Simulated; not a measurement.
**GeH2 (singlet): one geometry, many settings at distance Ge1–H3 = 1.977 Å**

Aim: run GeH2 (singlet) at one geometry under a spread of methods and options, and see what each costs and gives.

Program: an electronic-structure code, Gaussian basis. Level of theory: the settings change from run to run. These are calculated values, not measurements.

17 further runs of the same task are left out: 1 for a mislabelled method, 13 that didn't finish, 3 set aside as unsound or not needed.

### 1 The system

The geometry derives from a PBE0/def2-TZVP stationary point (not a proven minimum). One bond is set to the value named and the two fragments are kept rigid. No spin-orbit coupling is included. The filled d shell of Ge may be among the frozen orbitals whatever the setting's name suggests; the logs give the count.

3 atoms, charge 0, spin multiplicity 1.

Atoms are counted from 1 here; the program's logs count them from 0.

Bond lengths: Ge1–H2 1.594 Å.

Coordinates:

```mol
GeH2
  3D, bonds by distance, orders not assigned

  3  1  0  0  0  0  0  0  0  0999 V2000
    0.0000   -0.0339   -0.0037 Ge  0  0
    0.0000    1.0870   -1.1372 H   0  0
    0.0000    1.3562    1.4021 H   0  0
  1  2  8  0
M  END
```

### 2 BCCD(T) on RHF/cc-pVDZ

in.yaml

```yaml
crystal:
  periodic: [false, false, false]
  atoms:
    - {symbol: Ge, position_ang: [0.000000, -0.033900, -0.003676]}
    - {symbol: H, position_ang: [0.000000, 1.086950, -1.137164]}
    - {symbol: H, position_ang: [0.000000, 1.356183, 1.402096]}
basis:
  gaussian: {orbitals: cc-pVDZ}
magnetization: {spin_polarized: false}
correlation: {method: bccd_t, electrons: valence}
scf: {omitted_lower_state_checks: [cluster_reference]}
output: {forces: true}
```

The run is started by

```
$ dft run in.yaml --threads 1 --pin off --events-out ev --progress --plain --max-ram 2393MiB
```

The log of the run (excerpt; [...] marks lines left out):

```text
Functional definition: HF
  name "HF"
  cite "Fock, Z. Phys. 61, 126 (1930) doi:10.1007/BF01340294"
  parent pbe
[...]
415 factors; integrals over basis functions are off by at most 1.5e-3 eV
[...]
mean field -56502.21481327 eV, -2076.4180958108 hartree, gradient 1.7e-6 eV, S^2 0.000000; 0 other end points of the search recorded, 0 dependent functions left out; unrestricted orbitals would lower it
9 core orbitals not correlated: weight in the atoms' cores, before any rotation towards them, 1.000 or more for the frozen orbitals, at most 0.000 for the correlated occupied ones
reference -56502.21481327 eV, -2076.4180958108 hartree; 8, 8 occupied and 20, 20 virtual orbitals, 415 factors
second order -2.76527390 eV of doubles, -0.00000000 eV of singles
cycle   1  -3.26832221 eV  change   -5.0e-1 eV  update   7.0e-2
[...]
cycle  10  -3.53848717 eV  change   -3.4e-6 eV  update   2.7e-6
perturbative correction -0.09943651 eV, -0.0036542243 hartree
[...]
Total energy: -56505.85273695 eV, -2076.5517870401 hartree
Atom 0 at     0.000000    -0.033900    -0.003676 Å, force    -0.000000     1.640862     1.706704 eV/Å
Atom 1 at     0.000000     1.086950    -1.137164 Å, force    -0.000000     0.025892    -0.000145 eV/Å
Atom 2 at     0.000000     1.356183     1.402096 Å, force    -0.000000    -1.666754    -1.706559 eV/Å
Dipole moment:     0.000000    -0.155885    -0.149238 e Å
Checks for a lower state left out: cluster_reference
```

Run time: 1.1 s. Hardware: 1 thread of Intel Xeon Platinum 8488C, shared host.

From the report: correlation -3.6379 eV; largest double amplitude 0.11.

### 3 HF/cc-pVDZ

in.yaml

```yaml
crystal:
  periodic: [false, false, false]
  atoms:
    - {symbol: Ge, position_ang: [0.000000, -0.033900, -0.003676]}
    - {symbol: H, position_ang: [0.000000, 1.086950, -1.137164]}
    - {symbol: H, position_ang: [0.000000, 1.356183, 1.402096]}
basis:
  gaussian: {orbitals: cc-pVDZ, fitting: {mean_field: def2-universal-jkfit}}
magnetization: {spin_polarized: true, initial_magnetization: 0}
hamiltonian: {xc: hf}
scf: {lower_state_search: off}
output: {orbitals: {seedname: orbitals}}
```

The command is unchanged.

The log of the run:

```text
Functional definition: HF
  name "HF"
  cite "Fock, Z. Phys. 61, 126 (1930) doi:10.1007/BF01340294"
  parent pbe
  exchange = exact_x
  correlation = 0
these checks for a lower state are left out or cut short: stability, starts, cluster_reference, orbital_swaps, neighbouring_geometries, increment
302 factors; integrals over basis functions are off by at most 5.6e-1 eV
mean field evaluation 1: about -56501.8630 eV, gradient 5.3e0 eV
mean field evaluation 2: about -56502.1867 eV, gradient 1.5e0 eV
mean field evaluation 4: about -56502.2149 eV, gradient 9.2e-2 eV
mean field -56502.21511774 eV, -2076.4181069999 hartree, gradient 7.1e-7 eV, S^2 0.000000; 0 other end points of the search recorded, 0 dependent functions left out
reference -56502.21511774 eV, -2076.4181069999 hartree; 17, 17 occupied and 20, 20 virtual orbitals, 302 factors
Total energy: -56502.21511774 eV, -2076.4181069999 hartree
Checks for a lower state left out: stability, starts, cluster_reference, orbital_swaps, neighbouring_geometries, increment
```

It took 0.15 s on 1 thread of Intel Xeon Platinum 8488C, shared host.

From the report: ⟨S²⟩ of the determinant 0.000 (pure singlet: 0.00).

### 4 BCCD/def2-TZVP

in.yaml

```yaml
crystal:
  periodic: [false, false, false]
  atoms:
    - {symbol: Ge, position_ang: [0.000000, -0.033900, -0.003676]}
    - {symbol: H, position_ang: [0.000000, 1.086950, -1.137164]}
    - {symbol: H, position_ang: [0.000000, 1.356183, 1.402096]}
basis:
  gaussian: {orbitals: def2-TZVP}
magnetization: {spin_polarized: false}
hamiltonian: {xc: {name: PBE}}
correlation: {method: bccd, electrons: valence}
output: {forces: true}
```

Same command.

The log of the run (excerpt; [...] marks lines left out):

```text
Functional definition: PBE
  name "PBE"
  cite "Perdew, Burke & Ernzerhof, Phys. Rev. Lett. 77, 3865 (1996) doi:10.1103/PhysRevLett.77.3865"
  parent pbe
[...]
423 factors; integrals over basis functions are off by at most 9.6e-4 eV
[...]
mean field -56539.89258296 eV, -2077.8027283083 hartree, gradient 2.5e-6 eV, S^2 0.000000; 0 other end points of the search recorded, 0 dependent functions left out
9 core orbitals not correlated: weight in the atoms' cores, before any rotation towards them, 1.000 or more for the frozen orbitals, at most 0.000 for the correlated occupied ones
reference -56502.38012892 eV, -2076.4241710491 hartree; 8, 8 occupied and 43, 43 virtual orbitals, 423 factors
second order -6.87435351 eV of doubles, -0.54979374 eV of singles
cycle   1  -7.05922696 eV  change    3.4e-1 eV  update   8.1e-2
[...]
cycle  10  -7.44361688 eV  change    8.9e-6 eV  update   4.4e-6
[...]
Total energy: -56509.82374580 eV, -2076.6977189238 hartree
Atom 0 at     0.000000    -0.033900    -0.003676 Å, force     0.000000     1.806656     1.702143 eV/Å
Atom 1 at     0.000000     1.086950    -1.137164 Å, force    -0.000000    -0.058240     0.095589 eV/Å
Atom 2 at     0.000000     1.356183     1.402096 Å, force    -0.000000    -1.748416    -1.797732 eV/Å
Dipole moment:    -0.000000    -0.143442    -0.150935 e Å
```

It took 2.8 s on 1 thread of Intel Xeon Platinum 8488C, shared host.

From the report: correlation -7.4436 eV; largest double amplitude 0.10.

### 5 CCSDT on UHF/STO-3G

in.yaml

```yaml
crystal:
  periodic: [false, false, false]
  atoms:
    - {symbol: Ge, position_ang: [0.000000, -0.033900, -0.003676]}
    - {symbol: H, position_ang: [0.000000, 1.086950, -1.137164]}
    - {symbol: H, position_ang: [0.000000, 1.356183, 1.402096]}
basis:
  gaussian: {orbitals: STO-3G}
magnetization: {spin_polarized: true, initial_magnetization: 0}
correlation: {method: ccsdt, electrons: valence, diis_vectors: 12}
```

Same command.

The log of the run (excerpt; [...] marks lines left out):

```text
Functional definition: HF
  name "HF"
  cite "Fock, Z. Phys. 61, 126 (1930) doi:10.1007/BF01340294"
  parent pbe
[...]
226 factors; integrals over basis functions are off by at most 3.7e-8 eV
[...]
mean field -55858.55229640 eV, -2052.7639346062 hartree, gradient 1.2e-6 eV, S^2 0.122782; 8 other end points of the search recorded, 0 dependent functions left out
determinant -55858.55229640 eV, -2052.7639346062 hartree, with singles and doubles -55860.40598466 eV, -2052.8320563932 hartree
determinant -55856.99494720 eV, -2052.7067030784 hartree, with singles and doubles -55858.47738638 eV, -2052.7611817135 hartree
determinant -55858.54297548 eV, -2052.7635920684 hartree, with singles and doubles -55860.41062179 eV, -2052.8322268047 hartree
determinant -55858.55229640 eV, -2052.7639346062 hartree, with singles and doubles -55860.40988067 eV, -2052.8321995690 hartree
determinant -55858.54297548 eV, -2052.7635920684 hartree, with singles and doubles -55860.41029052 eV, -2052.8322146307 hartree
9 core orbitals not correlated: weight in the atoms' cores, before any rotation towards them, 1.000 or more for the frozen orbitals, at most 0.000 for the correlated occupied ones
reference -55858.54297548 eV, -2052.7635920684 hartree; 8, 8 occupied and 3, 3 virtual orbitals, 226 factors
second order -1.13648660 eV of doubles, -0.00000000 eV of singles
cycle   1  -1.55412710 eV  change   -4.2e-1 eV  update   7.3e-2
[...]
cycle  13  -1.87344041 eV  change   -2.5e-7 eV  update   1.5e-6
Total energy: -55860.41641589 eV, -2052.8324397337 hartree
```

It took 1.7 s on 1 thread of Intel Xeon Platinum 8488C, shared host.

From the report: ⟨S²⟩ of the determinant 0.000 (pure singlet: 0.00); correlation -1.8734 eV; T1 0.008; largest double amplitude 0.13.

### 6 CISD/pcseg-2

in.yaml

```yaml
crystal:
  periodic: [false, false, false]
  atoms:
    - {symbol: Ge, position_ang: [0.000000, -0.033900, -0.003676]}
    - {symbol: H, position_ang: [0.000000, 1.086950, -1.137164]}
    - {symbol: H, position_ang: [0.000000, 1.356183, 1.402096]}
basis:
  gaussian: {orbitals: pcseg-2}
hamiltonian: {pseudopotentials: {relativity: none}}
correlation: {active_space: {ras: {orbitals: [3, 0, 54], electrons: 6, max_holes: 2, max_particles: 2}, fixed_orbitals: true}}
```

Launched as before.

The log of the run:

```text
Functional definition: HF
  name "HF"
  cite "Fock, Z. Phys. 61, 126 (1930) doi:10.1007/BF01340294"
  parent pbe
  exchange = exact_x
  correlation = 0
446 factors; integrals over basis functions are off by at most 1.1e-3 eV
mean field evaluation 1: about -56502.9458 eV, gradient 8.1e0 eV
mean field evaluation 2: about -56502.9898 eV, gradient 8.2e0 eV
mean field evaluation 4: about -56503.4112 eV, gradient 1.2e0 eV
mean field evaluation 8: about -56503.4187 eV, gradient 2.4e-3 eV
mean field -56503.41871595 eV, -2076.4623384182 hartree, gradient 2.3e-6 eV, S^2 0.000000; 0 other end points of the search recorded, 0 dependent functions left out
reference -56503.41871595 eV, -2076.4623384182 hartree; 17, 17 occupied and 54, 54 virtual orbitals, 446 factors
state -56506.80233515 eV, -2076.5866841304 hartree
Total energy: -56506.80233515 eV, -2076.5866841304 hartree
```

Wall time 2.2 s (1 thread of Intel Xeon Platinum 8488C, shared host).

From the report: 19,495 determinants.

### 7 CCSDT(Q) on UHF/def2-SVPD

in.yaml

```yaml
crystal:
  periodic: [false, false, false]
  atoms:
    - {symbol: Ge, position_ang: [0.000000, -0.033900, -0.003676]}
    - {symbol: H, position_ang: [0.000000, 1.086950, -1.137164]}
    - {symbol: H, position_ang: [0.000000, 1.356183, 1.402096]}
basis:
  gaussian: {orbitals: def2-SVPD}
magnetization: {spin_polarized: true, initial_magnetization: 0}
correlation: {method: ccsdt_q, electrons: outside_noble_gas}
scf: {lower_state_search: off}
```

Launched as before.

The log of the run (excerpt; [...] marks lines left out):

```text
Functional definition: HF
  name "HF"
  cite "Fock, Z. Phys. 61, 126 (1930) doi:10.1007/BF01340294"
  parent pbe
[...]
875 factors; integrals over basis functions are off by at most 1.5e-7 eV
[...]
mean field -56495.91147926 eV, -2076.1864525584 hartree, gradient 1.3e-6 eV, S^2 0.000000; 0 other end points of the search recorded, 0 dependent functions left out
14 core orbitals not correlated: weight in the atoms' cores, before any rotation towards them, 1.000 or more for the frozen orbitals, at most 0.000 for the correlated occupied ones
reference -56495.91147926 eV, -2076.1864525584 hartree; 3, 3 occupied and 37, 37 virtual orbitals, 875 factors
second order -2.44360154 eV of doubles, -0.00000000 eV of singles
cycle   1  -2.96364674 eV  change   -5.2e-1 eV  update   7.3e-2
[...]
cycle  15  -3.33191777 eV  change    2.9e-8 eV  update   2.3e-7
perturbative correction -0.00323464 eV, -0.0001188708 hartree
Total energy: -56499.24663167 eV, -2076.3090171488 hartree
Checks for a lower state left out: stability, starts, cluster_reference, orbital_swaps, neighbouring_geometries, increment
```

It took 7.5 s on 1 thread of Intel Xeon Platinum 8488C, shared host.

From the report: ⟨S²⟩ of the determinant 0.000 (pure singlet: 0.00); correlation -3.3352 eV; T1 0.017; largest double amplitude 0.08.

### 8 All runs side by side

Where basis and cores are those of an earlier FCI/cc-pVDZ run (-56505.3994 eV), and the state is the same kind, the miss against it is given.

```csv
level,correlated,functions,energy (eV),from FCI (meV),time
BCCD(T) on RHF/cc-pVDZ,valence,37,-56505.8527,,1.1 s
HF/cc-pVDZ,,37,-56502.2151,3184.3,0.15 s
BCCD/def2-TZVP (on PBE orbitals),valence,60,-56509.8237,,2.8 s
CCSDT on UHF/STO-3G,valence,20,-55860.4164,,1.7 s
CISD/pcseg-2,outside noble gas,71,-56506.8023,,2.2 s
CCSDT(Q) on UHF/def2-SVPD,outside noble gas,54,-56499.2466,,7.5 s
```

### 9 Outcome

| quantity | value |
| --- | --- |
| runs | 6 |
| quickest | HF/cc-pVDZ, 0.15 s |
| slowest | CCSDT(Q) on UHF/def2-SVPD, 7.5 s |

In words: Total energies in different bases, with other cores or another treatment of relativity can't be set against each other. CCSDT(Q) on UHF/def2-SVPD took 50 times as long as HF/cc-pVDZ; the jobs differ in more than the method. Hartree-Fock, CASSCF and CASCI lack dynamic correlation by design.
